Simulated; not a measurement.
**LuCl3: what a guessed cell relaxes into**

The task: take a trial cell of LuCl3 to zero force and stress.

Computed with an electronic-structure code (DFT PBE, scalar-relativistic, plane waves, PAW, unless a step's input says otherwise).

## 1. The structure to begin with

It takes space group Fm-3m (No. 225, cubic). The conventional cell has a = 7.393 Å, b = 7.393 Å, c = 7.393 Å, α = 90.00°, β = 90.00°, γ = 90.00°. Lu (site symmetry m-3m) is surrounded by 8 Cl at 3.20 Å. Cl (site symmetry -43m) has 4 Lu at 3.20 Å and 4 Cl at 3.20 Å as nearest neighbours. Cl (site symmetry m-3m) is surrounded by 8 Cl at 3.20 Å.

As a file:

```
CELL_PARAMETERS angstrom
0.00000 3.69645 3.69645
3.69645 0.00000 3.69645
3.69645 3.69645 0.00000
ATOMIC_POSITIONS crystal
Lu 0.00000 0.00000 0.00000
Cl 0.25000 0.25000 0.25000
Cl 0.75000 0.75000 0.75000
Cl 0.50000 0.50000 0.50000
```

Recipe of the guess: species swapped into a database cell of V3Fe (Fm-3m, No. 225), with Cl on the V sites and Lu on the Fe sites. The dimensions are guesses.

## 2. Probe: one point on a coarse mesh

input.yaml reads:

```yaml
crystal:
  lattice:
    - [0.0, 3.69644956, 3.69644956]
    - [3.69644956, 0.0, 3.69644956]
    - [3.69644956, 3.69644956, 0.0]
  atoms:
    - { symbol: Lu, position: [0.0, 0.0, 0.0] }
    - { symbol: Cl, position: [0.25, 0.25, 0.25] }
    - { symbol: Cl, position: [0.75, 0.75, 0.75] }
    - { symbol: Cl, position: [0.5, 0.5, 0.5] }
basis:
  ecutwfc: 420
kpoints:
  mp_grid: { grid: [4, 4, 4] }
hamiltonian:
  xc: pbe
scf:
  occupations: { method: gaussian, width: 0.1 }
  lower_state_search: "off"
output:
  forces: true
  stress: true
  eigenvalues: true
```

On the command line:

```bash
$ dft run input.yaml --threads 1 --pin off --max-ram 2048MiB --backend cpu --events-out ev --progress --plain --runs-dir out
```

Output (excerpt; [...] marks lines left out):

```text
[...]
SCF converged after 6 iterations
Free energy (F): -17976.219992 eV
[...]
E sigma→0 (E₀):  -17976.219992 eV
Fermi energy:    6.792267 eV
[...]
--- Forces (eV/Å), atoms counted from 1 ---
  atom   1  Lu    -0.00000000     0.00000000     0.00000000
  atom   2  Cl    -0.00000000    -0.00000000     0.00000000
  atom   3  Cl    -0.00000000     0.00000000     0.00000000
  atom   4  Cl     0.00000000    -0.00000000    -0.00000000
[...]
--- Stress (GPa, compression-positive) ---
       -9.091787       0.000000       0.000000
        0.000000      -9.091787      -0.000000
        0.000000      -0.000000      -9.091787
  P = ⅓ Tr σ = -9.0918 GPa (-90.918 kbar)
--- Band table (eV; the first three rows and the last of 8) ---
  k-point 0: bands = ["-52.0019", "-22.4914", "-22.4914", "-22.4914", "-8.7352", "-7.9037", "-6.4528", "-0.6562", "-0.6562", "-0.6562", "-0.6465", "-0.6465", "-0.6465", "-0.6381", "2.6303", "2.6303", "2.6303", "3.6275", "3.6275", "3.6275", "5.2427", "5.2427", "5.2427", "7.6880", "8.2326", [...]
[...]
```

Wall time 1.6 s (1 thread of Arm Neoverse V1, shared host); peak memory 0.33 GiB.

From the probe: pressure -9.1 GPa, largest force 0.00 eV/Å, gap on this mesh 1.80 eV. A guess like this is first relaxed loosely on the coarse mesh.

## 3. A loose first relaxation

input.yaml, as its differences from that of step 2:

```diff
@@ -23 +23,6 @@
   eigenvalues: true
+relax:
+  adjacent_minimum: "off"
+  f_tol: 0.04
+  max_steps: 70
+  cell: { stress_tol: 0.4 }
```

On the command line:

```bash
$ dft run input.yaml --threads 1 --pin off --max-ram 2048MiB --backend cpu --events-out ev --progress --plain --runs-dir out
```

Output:

```text
Warning: RAYON_NUM_THREADS=1 ignored (pool sized by the plan → 1); use --threads N
Engine: dft, aarch64-unknown-linux-gnu
Pseudopotentials: kind: paw
Pseudopotential: Lu, paw, valence charge 25, recommended cutoff 420 eV (normal), Lu.paw
Pseudopotential: Cl, paw, valence charge 7, recommended cutoff 420 eV (normal), Cl.paw
Functional definition: PBE
  parameter kappa = 0.804
  parameter beta = 0.06672455060314922
  exchange = pbe_x(kappa = kappa, mu = beta*pi^2/3)
  correlation = pbe_c(beta = beta)
Crystal: 4 atoms, lattice volume = 101.015 Å³
Basis set: ecut = 420 eV, 1989 PW (Γ), exchange–correlation on 72×72×72 points (8 copies of the dense FFT grid, shifted against one another)
Bands: 28, of which v1, the nominal top of the filled ones, is band 23 counted from 1 (22 counted from 0)
Symmetry: 48 space group operations
Space group: Fm-3m (ITA 225), of the structure as read, at distance tolerance 4.7e-5 Å
k-points: 8 of 64
Non-local potential: Lu, projectors of the file, l = 0: 3, l = 1: 2, l = 2: 2, l = 3: 3
Non-local potential: Cl, projectors of the file, l = 0: 2, l = 1: 2, l = 2: 2
PAW form: soft (Blöchl's): semilocal exchange-correlation on the pseudo side does not see the compensation charge
PAW one-centre angular grid: Lu, 590 points (default); XC on 64 Gauss nodes
PAW one-centre angular grid: Cl, 110 points (default); XC on 64 Gauss nodes
Initial density: superposition of atomic densities (neutral atoms: chi_scale 0, normalization atom), corrected by the library's trained network
Initial wavefunctions: pseudopotential atomic-orbital guess
Functional: x = pbe(κ = 0.804, μ = 0.2195149727645171), c = pbe(β = 0.06672455060314922)
SCF iter   1: F=—  HF=-17976.219947 eV  |F-HF|=—  |Δ(HF+E_count)|=         —  Δρ=1.28e-3  dr2=1.97e-3  ethr=1.77e-3  ⟨swp⟩=4.6  Hψ=791  notcnv=0
preconditioner: auto → none  [insulator: Δε(μ)=1.772 eV  Ē_g=8.758 eV  σ=0.100 eV  W_gap=1.00  n_scr=14 (ndim 8)  ℏωp=22.8 eV  f_vac=0.000  D(μ)=0.00/eV (n_scr^D=0)  ε∞_Penn≈7.8]
SCF iter   2: F=—  HF=-17976.219819 eV  |F-HF|=—  |Δ(HF+E_count)|=   1.27e-4  Δρ=6.34e-4  dr2=2.97e-4  ethr=4.27e-6  ⟨swp⟩=2.1  Hψ=463  notcnv=0
SCF iter   3: F=—  HF=-17976.219986 eV  |F-HF|=—  |Δ(HF+E_count)|=   1.67e-4  Δρ=2.08e-4  dr2=2.49e-5  ethr=6.45e-7  ⟨swp⟩=2.0  Hψ=396  notcnv=0
SCF iter   4: F=—  HF=-17976.219990 eV  |F-HF|=—  |Δ(HF+E_count)|=   3.84e-6  Δρ=8.23e-5  dr2=2.70e-6  ethr=5.40e-8  ⟨swp⟩=2.1  Hψ=400  notcnv=0
SCF iter   5: F=—  HF=-17976.219991 eV  |F-HF|=—  |Δ(HF+E_count)|=   9.20e-7  Δρ=3.17e-5  dr2=3.45e-7  ethr=5.88e-9  ⟨swp⟩=2.2  Hψ=382  notcnv=0
SCF iter   6: F=-17976.219992 eV  HF=-17976.219992 eV  |F-HF|=9.82e-9  |Δ(HF+E_count)|=   1.11e-6  Δρ=4.03e-6  dr2=9.81e-9  ethr=2.17e-10  ⟨swp⟩=8.5  Hψ=1141  notcnv=0
SCF 1 converged in 6 iterations: F = -17976.219992 eV  dr2 = 9.81e-9
relax step   1: F+E_penalty+E_count = -17976.21999234 eV  Δ(F+E_penalty+E_count) = +0.000e0 eV  max|allowed force component| = 1.503e-17 eV/Å  Δτ_max = 0.0000 Å  P = -9.092 GPa  Ω = 101.015 Å³  (6 SCF iters, dr2 threshold 1.00e-7 eV, accepted)
Crystal: 4 atoms, lattice volume = 86.950 Å³
Basis set: ecut = 420 eV, 1687 PW (Γ), exchange–correlation on 72×72×72 points (8 copies of the dense FFT grid, shifted against one another)
Initial density: handed on by an earlier stage of this run
Initial wavefunctions: those handed on with the density
iter 1 solved again at ethr=8.96e-4 eV; its pass at ethr=3.10e-3 eV (dr2=4.12e-1 eV) is discarded
SCF iter   1: F=—  HF=-17976.969276 eV  |F-HF|=—  |Δ(HF+E_count)|=         —  Δρ=1.32e-2  dr2=4.15e-1  ethr=8.96e-4  ⟨swp⟩=1.0  Hψ=1199  notcnv=0
preconditioner: auto → none  [insulator: Δε(μ)=1.868 eV  Ē_g=9.214 eV  σ=0.100 eV  W_gap=1.00  n_scr=14 (ndim 8)  ℏωp=24.5 eV  f_vac=0.000  D(μ)=0.00/eV (n_scr^D=0)  ε∞_Penn≈8.1]
SCF iter   2: F=—  HF=-17976.859744 eV  |F-HF|=—  |Δ(HF+E_count)|=   1.10e-1  Δρ=5.42e-3  dr2=5.19e-2  ethr=8.96e-4  ⟨swp⟩=3.1  Hψ=388  notcnv=0
SCF iter   3: F=—  HF=-17976.851347 eV  |F-HF|=—  |Δ(HF+E_count)|=   8.40e-3  Δρ=2.78e-3  dr2=8.09e-3  ethr=1.13e-4  ⟨swp⟩=2.0  Hψ=412  notcnv=0  defer=1
SCF iter   4: F=—  HF=-17976.838735 eV  |F-HF|=—  |Δ(HF+E_count)|=   1.26e-2  Δρ=1.07e-3  dr2=6.04e-4  ethr=1.76e-5  ⟨swp⟩=2.0  Hψ=380  notcnv=0  defer=1
SCF iter   5: F=—  HF=-17976.839175 eV  |F-HF|=—  |Δ(HF+E_count)|=   4.40e-4  Δρ=2.87e-4  dr2=1.24e-4  ethr=1.31e-6  ⟨swp⟩=2.0  Hψ=469  notcnv=0  defer=8
SCF iter   6: F=—  HF=-17976.839156 eV  |F-HF|=—  |Δ(HF+E_count)|=   1.93e-5  Δρ=9.02e-5  dr2=1.26e-5  ethr=2.69e-7  ⟨swp⟩=3.0  Hψ=404  notcnv=0  defer=8
SCF iter   7: F=—  HF=-17976.839149 eV  |F-HF|=—  |Δ(HF+E_count)|=   7.21e-6  Δρ=1.09e-5  dr2=1.20e-7  ethr=8.70e-10  ⟨swp⟩=9.0  Hψ=1348  notcnv=0
SCF iter   8: F=-17976.839149 eV  HF=-17976.839149 eV  |F-HF|=7.59e-9  |Δ(HF+E_count)|=   1.13e-7  Δρ=2.52e-6  dr2=7.32e-9  ethr=2.62e-10  ⟨swp⟩=4.4  Hψ=820  notcnv=0
SCF 2 converged in 8 iterations: F = -17976.839149 eV  dr2 = 7.32e-9
relax step   2: F+E_penalty+E_count = -17976.83914883 eV  Δ(F+E_penalty+E_count) = -6.192e-1 eV  max|allowed force component| = 9.483e-17 eV/Å  Δτ_max = 0.0000 Å  P = -4.185 GPa  Ω = 86.950 Å³  energy of the carried Pulay correction = +1.582e-3 eV  (8 SCF iters, dr2 threshold 4.00e-7 eV, accepted)
Crystal: 4 atoms, lattice volume = 77.752 Å³
Basis set: ecut = 420 eV, 1471 PW (Γ), exchange–correlation on 72×72×72 points (8 copies of the dense FFT grid, shifted against one another)
iter 1 solved again at ethr=5.01e-4 eV; its pass at ethr=3.10e-3 eV (dr2=2.30e-1 eV) is discarded
SCF iter   1: F=—  HF=-17976.979940 eV  |F-HF|=—  |Δ(HF+E_count)|=         —  Δρ=1.06e-2  dr2=2.30e-1  ethr=5.01e-4  ⟨swp⟩=1.0  Hψ=1170  notcnv=0
preconditioner: auto → none  [insulator: Δε(μ)=1.966 eV  Ē_g=9.682 eV  σ=0.100 eV  W_gap=1.00  n_scr=14 (ndim 8)  ℏωp=26.0 eV  f_vac=0.000  D(μ)=0.00/eV (n_scr^D=0)  ε∞_Penn≈8.2]
SCF iter   2: F=—  HF=-17976.914094 eV  |F-HF|=—  |Δ(HF+E_count)|=   6.58e-2  Δρ=4.25e-3  dr2=2.83e-2  ethr=5.00e-4  ⟨swp⟩=2.5  Hψ=374  notcnv=0
SCF iter   3: F=—  HF=-17976.906614 eV  |F-HF|=—  |Δ(HF+E_count)|=   7.48e-3  Δρ=1.70e-3  dr2=3.03e-3  ethr=6.16e-5  ⟨swp⟩=2.0  Hψ=348  notcnv=0  defer=1
SCF iter   4: F=—  HF=-17976.902157 eV  |F-HF|=—  |Δ(HF+E_count)|=   4.46e-3  Δρ=8.54e-4  dr2=2.87e-4  ethr=6.58e-6  ⟨swp⟩=2.0  Hψ=386  notcnv=0  defer=1
SCF iter   5: F=—  HF=-17976.902326 eV  |F-HF|=—  |Δ(HF+E_count)|=   1.69e-4  Δρ=1.23e-4  dr2=2.34e-5  ethr=6.24e-7  ⟨swp⟩=2.8  Hψ=476  notcnv=0  defer=5
SCF iter   6: F=—  HF=-17976.902321 eV  |F-HF|=—  |Δ(HF+E_count)|=   4.24e-6  Δρ=2.80e-5  dr2=1.15e-6  ethr=5.09e-8  ⟨swp⟩=2.0  Hψ=343  notcnv=0  defer=5
SCF iter   7: F=-17976.902321 eV  HF=-17976.902321 eV  |F-HF|=1.84e-8  |Δ(HF+E_count)|=   6.98e-8  Δρ=4.16e-6  dr2=2.25e-8  ethr=8.70e-10  ⟨swp⟩=9.6  Hψ=1058  notcnv=0
SCF 3 converged in 7 iterations: F = -17976.902321 eV  dr2 = 2.25e-8
relax step   3: F+E_penalty+E_count = -17976.90232131 eV  Δ(F+E_penalty+E_count) = -6.317e-2 eV  max|allowed force component| = 1.145e-16 eV/Å  Δτ_max = 0.0000 Å  P = +2.725 GPa  Ω = 77.752 Å³  energy of the carried Pulay correction = +2.752e-3 eV  (7 SCF iters, dr2 threshold 4.00e-7 eV, accepted)
Crystal: 4 atoms, lattice volume = 80.879 Å³
Basis set: ecut = 420 eV, 1591 PW (Γ), exchange–correlation on 72×72×72 points (8 copies of the dense FFT grid, shifted against one another)
iter 1 solved again at ethr=6.34e-5 eV; its pass at ethr=3.10e-3 eV (dr2=2.91e-2 eV) is discarded
SCF iter   1: F=—  HF=-17976.937078 eV  |F-HF|=—  |Δ(HF+E_count)|=         —  Δρ=3.66e-3  dr2=2.92e-2  ethr=6.34e-5  ⟨swp⟩=1.0  Hψ=1107  notcnv=0
preconditioner: auto → none  [insulator: Δε(μ)=2.578 eV  Ē_g=12.602 eV  σ=0.100 eV  W_gap=1.00  n_scr=14 (ndim 8)  ℏωp=27.4 eV  f_vac=0.000  D(μ)=0.00/eV (n_scr^D=0)  ε∞_Penn≈5.7]
SCF iter   2: F=—  HF=-17976.928483 eV  |F-HF|=—  |Δ(HF+E_count)|=   8.59e-3  Δρ=2.43e-3  dr2=5.79e-3  ethr=6.34e-5  ⟨swp⟩=2.0  Hψ=440  notcnv=0
SCF iter   3: F=—  HF=-17976.926557 eV  |F-HF|=—  |Δ(HF+E_count)|=   1.93e-3  Δρ=6.16e-4  dr2=3.69e-4  ethr=1.26e-5  ⟨swp⟩=2.1  Hψ=431  notcnv=0
SCF iter   4: F=—  HF=-17976.926477 eV  |F-HF|=—  |Δ(HF+E_count)|=   7.91e-5  Δρ=3.33e-4  dr2=4.72e-5  ethr=8.02e-7  ⟨swp⟩=2.0  Hψ=398  notcnv=0  defer=3
SCF iter   5: F=—  HF=-17976.926466 eV  |F-HF|=—  |Δ(HF+E_count)|=   1.18e-5  Δρ=8.37e-5  dr2=2.75e-6  ethr=1.03e-7  ⟨swp⟩=2.5  Hψ=371  notcnv=0  defer=1
SCF iter   6: F=-17976.926468 eV  HF=-17976.926468 eV  |F-HF|=7.16e-8  |Δ(HF+E_count)|=   1.91e-6  Δρ=1.75e-5  dr2=1.26e-7  ethr=8.70e-10  ⟨swp⟩=8.6  Hψ=1164  notcnv=0
SCF 4 converged in 6 iterations: F = -17976.926468 eV  dr2 = 1.26e-7
relax step   4: F+E_penalty+E_count = -17976.92646767 eV  Δ(F+E_penalty+E_count) = -2.415e-2 eV  max|allowed force component| = 1.226e-16 eV/Å  Δτ_max = 0.0000 Å  P = -0.110 GPa  Ω = 80.879 Å³  energy of the carried Pulay correction = +2.341e-3 eV  (6 SCF iters, dr2 threshold 4.00e-7 eV, accepted)
Initial wavefunctions: pseudopotential atomic-orbital guess (no wavefunctions were taken with the density)
iter 1 solved again at ethr=1.75e-8 eV; its pass at ethr=3.10e-3 eV (dr2=8.05e-6 eV) is discarded
SCF iter   1: F=—  HF=-17976.925269 eV  |F-HF|=—  |Δ(HF+E_count)|=         —  Δρ=1.16e-4  dr2=1.40e-6  ethr=1.75e-8  ⟨swp⟩=5.2  Hψ=2006  notcnv=0
preconditioner: auto → none  [insulator: Δε(μ)=2.419 eV  Ē_g=9.605 eV  σ=0.100 eV  W_gap=1.00  n_scr=14 (ndim 8)  ℏωp=25.5 eV  f_vac=0.000  D(μ)=0.00/eV (n_scr^D=0)  ε∞_Penn≈8.0]
SCF iter   2: F=—  HF=-17976.925276 eV  |F-HF|=—  |Δ(HF+E_count)|=   7.84e-6  Δρ=6.82e-5  dr2=1.24e-6  ethr=3.04e-9  ⟨swp⟩=3.0  Hψ=449  notcnv=0
SCF iter   3: F=—  HF=-17976.925276 eV  |F-HF|=—  |Δ(HF+E_count)|=   2.78e-7  Δρ=4.14e-5  dr2=1.81e-7  ethr=2.70e-9  ⟨swp⟩=3.1  Hψ=425  notcnv=0
SCF iter   4: F=—  HF=-17976.925277 eV  |F-HF|=—  |Δ(HF+E_count)|=   4.30e-7  Δρ=1.06e-5  dr2=1.21e-8  ethr=3.93e-10  ⟨swp⟩=2.0  Hψ=402  notcnv=0
iter 5 did not close the SCF: its close was put off for the readings that it lacked (scf_convergence_deferred on its scf_iter line)
SCF iter   5: F=-17976.925277 eV  HF=-17976.925277 eV  |F-HF|=4.44e-10  |Δ(HF+E_count)|=   3.94e-8  Δρ=1.45e-6  dr2=2.69e-10  ethr=2.64e-11  ⟨swp⟩=2.6  Hψ=431  notcnv=0
SCF iter   6: F=-17976.925277 eV  HF=-17976.925277 eV  |F-HF|=7.28e-12  |Δ(HF+E_count)|=  5.46e-10  Δρ=1.06e-7  dr2=4.79e-12  ethr=1.00e-12  ⟨swp⟩=4.0  Hψ=1089  notcnv=0
SCF 5 converged in 6 iterations: F = -17976.925277 eV  dr2 = 4.79e-12
relax step   5: F+E_penalty+E_count = -17976.92527665 eV  Δ(F+E_penalty+E_count) = +1.191e-3 eV  max|allowed force component| = 1.191e-16 eV/Å  Δτ_max = 0.0000 Å  P = -0.126 GPa  Ω = 80.879 Å³  stress off target by 1.26e-1 GPa  SCF on the basis re-selected at this cell (its energy is not comparable with the rows above)  (6 SCF iters)
basis re-selected at this cell: Δ(F+E_penalty+E_count) = +1.191e-3 eV, ΔP = -0.016 GPa vs the last step (what re-selecting the basis moved, of the pressure what is left beyond the Pulay correction that the steps carried, after the strain that the cell walked since its last selection, with what the two solves' SCF thresholds leave and, on support functions, any second-order correction that the steps lacked; it is no measure of the basis error at this ecutwfc). This SCF's stress stands 1.26e-1 GPa from its target on what of the cell is left free (relax.cell.stress_tol is 4.00e-1 GPa) and its largest allowed force component is 1.19e-16 eV/Å (relax.f_tol is 4.00e-2 eV/Å): within both
SCF converged after 6 iterations
Free energy (F): -17976.925277 eV
Harris-Foulkes:  -17976.925277 eV  (|F-HF|=7.28e-12)
Internal energy: -17976.925277 eV  (E = F + TS)
E sigma→0 (E₀):  -17976.925277 eV
Fermi energy:    9.979397 eV
--- Per-component energies (eV) ---
  E_band       = -82.581264
  E_kinetic    = 896.955394
  E_local      = -7952.619155  (includes V_loc(G=0)·N_el)
  E_nonlocal   = 661.517118
  E_hartree    = 3283.733509
  E_xc         = -539.382640
  E_vxc        = -624.278528  (∫ρ·V_xc dr)
  E_paw        = -9349.300807  (= ΣΔE_a)
  E_vpaw       = 368.376435  (= ΣTr[D̂ρ^β])
  E_aug_tail   = 0.000305  (compensation charges beyond the density's cutoff)
  E_ewald      = -4977.829002
  E_smearing   = -0.000000  (= −TS)
  E_closure    = 0.000000  (closes the sum)
  Σ components = -17976.925277   (vs F -17976.925277, Δ=0.00e0)
--- Forces (eV/Å), atoms counted from 1 ---
  atom   1  Lu    -0.00000000     0.00000000    -0.00000000
  atom   2  Cl    -0.00000000    -0.00000000    -0.00000000
  atom   3  Cl     0.00000000     0.00000000     0.00000000
  atom   4  Cl     0.00000000    -0.00000000     0.00000000
  max |Σ_I F_I| component: 4.16e-17 eV/Å
--- Stress (GPa, compression-positive) ---
       -0.125885       0.000000       0.000000
        0.000000      -0.125885       0.000000
        0.000000       0.000000      -0.125885
  P = ⅓ Tr σ = -0.1259 GPa (-1.259 kbar)
--- Band table (eV; the first three rows and the last of 8) ---
  k-point 0: bands = ["-48.0787", "-18.6278", "-18.6278", "-18.6278", "-6.9165", "-5.3334", "-3.7511", "3.2340", "3.2340", "3.2340", "3.2672", "3.2672", "3.2672", "3.2843", "4.6078", "4.6078", "4.6078", "5.8564", "5.8564", "5.8564", "7.9453", "7.9453", "7.9453", "11.1864", "11.1864", "12.0270", "14.2915", "14.2915"]
  k-point 1: bands = ["-48.0786", "-18.6362", "-18.6287", "-18.6287", "-6.6196", "-5.5029", "-3.9902", "3.2405", "3.2405", "3.2505", "3.2570", "3.2606", "3.2606", "3.2673", "4.5708", "4.5813", "4.5813", "5.7499", "5.7499", "6.1262", "7.8307", "7.9902", "7.9902", "12.0794", "12.0794", "13.2370", "13.5114", "13.9966"]
  k-point 2: bands = ["-48.0785", "-18.6445", "-18.6297", "-18.6297", "-6.0313", "-5.9325", "-4.2506", "3.2431", "3.2431", "3.2454", "3.2617", "3.2617", "3.2664", "3.2674", "4.4039", "4.4997", "4.4997", "5.7431", "5.7431", "6.1603", "8.0444", "8.0444", "8.5261", "12.6882", "13.0169", "13.0169", "13.8159", "13.8159"]
  k-point 7: bands = ["-48.0785", "-18.6389", "-18.6389", "-18.6328", "-5.8356", "-5.8356", "-4.6033", "3.1387", "3.2423", "3.2530", "3.2549", "3.2549", "3.2595", "3.2595", "3.4274", "4.9215", "4.9215", "5.1191", "6.6869", "7.0558", "8.2289", "8.2695", "8.2695", "12.2931", "12.4711", "12.9200", "12.9200", "13.2133"]
--- Relaxed structure (4 steps of the walk, 4 accepted, 1 SCFs on fresh bases) ---
  F+E_penalty+E_count = -17976.92527665 eV   max|allowed force component| = 1.191e-16 eV/Å   (the final SCF, on the basis selected at the relaxed cell)
  cell:  # Å, volume = 80.8792 Å³
    - [1.0445513392631004e-33, 3.4324348767659614, 3.4324348767659614]
    - [3.4324348767659614, -5.059545923484337e-34, 3.4324348767659614]
    - [3.4324348767659614, 3.4324348767659614, 6.373195800520188e-34]
  atoms:
    - { symbol: Lu, position: [-7.869596594292193e-35, 7.001227314922021e-35, 3.1424113297208135e-34] }
    - { symbol: Cl, position: [0.24999999999999997, 0.24999999999999997, 0.24999999999999997] }
    - { symbol: Cl, position: [0.75, 0.75, 0.75] }
    - { symbol: Cl, position: [0.49999999999999994, 0.49999999999999994, 0.49999999999999994] }
```

Wall time 9.2 s (1 thread of Arm Neoverse V1, shared host); peak memory 0.35 GiB.

The steps of the relaxation:

| step | energy from step 1 (eV/cell) | largest force component (eV/Å) | pressure (GPa) | volume (Å³) |
| --- | --- | --- | --- | --- |
| 1 | 0.0000 | 0.0000 | -9.09 | 101.01 |
| 2 | -0.6192 | 0.0000 | -4.18 | 86.95 |
| 3 | -0.6823 | 0.0000 | 2.72 | 77.75 |
| 4 | -0.7065 | 0.0000 | -0.11 | 80.88 |
| 5 | -0.7053 | 0.0000 | -0.13 | 80.88 |

Step 1 is the start. Step 5 repeats the geometry before it on a plane-wave basis chosen anew for that cell, so its energy need not be comparable with the rows above.

Lengths and angles in the start's conventional setting:

|  | before | after | change |
| --- | --- | --- | --- |
| a (Å) | 7.393 | 6.865 | -7.1 % |
| b (Å) | 7.393 | 6.865 | -7.1 % |
| c (Å) | 7.393 | 6.865 | -7.1 % |
| volume (Å³/atom) | 25.25 | 20.22 | -19.9 % |
| shortest distance (Å) | 3.201 | 2.973 | -7.1 % |
| space group (0.01 Å) | Fm-3m | Fm-3m | same |

Forces and stress were held to the start's 48 operations: a distortion of lower symmetry was not tested.

(Continued in part 2 of 2.)
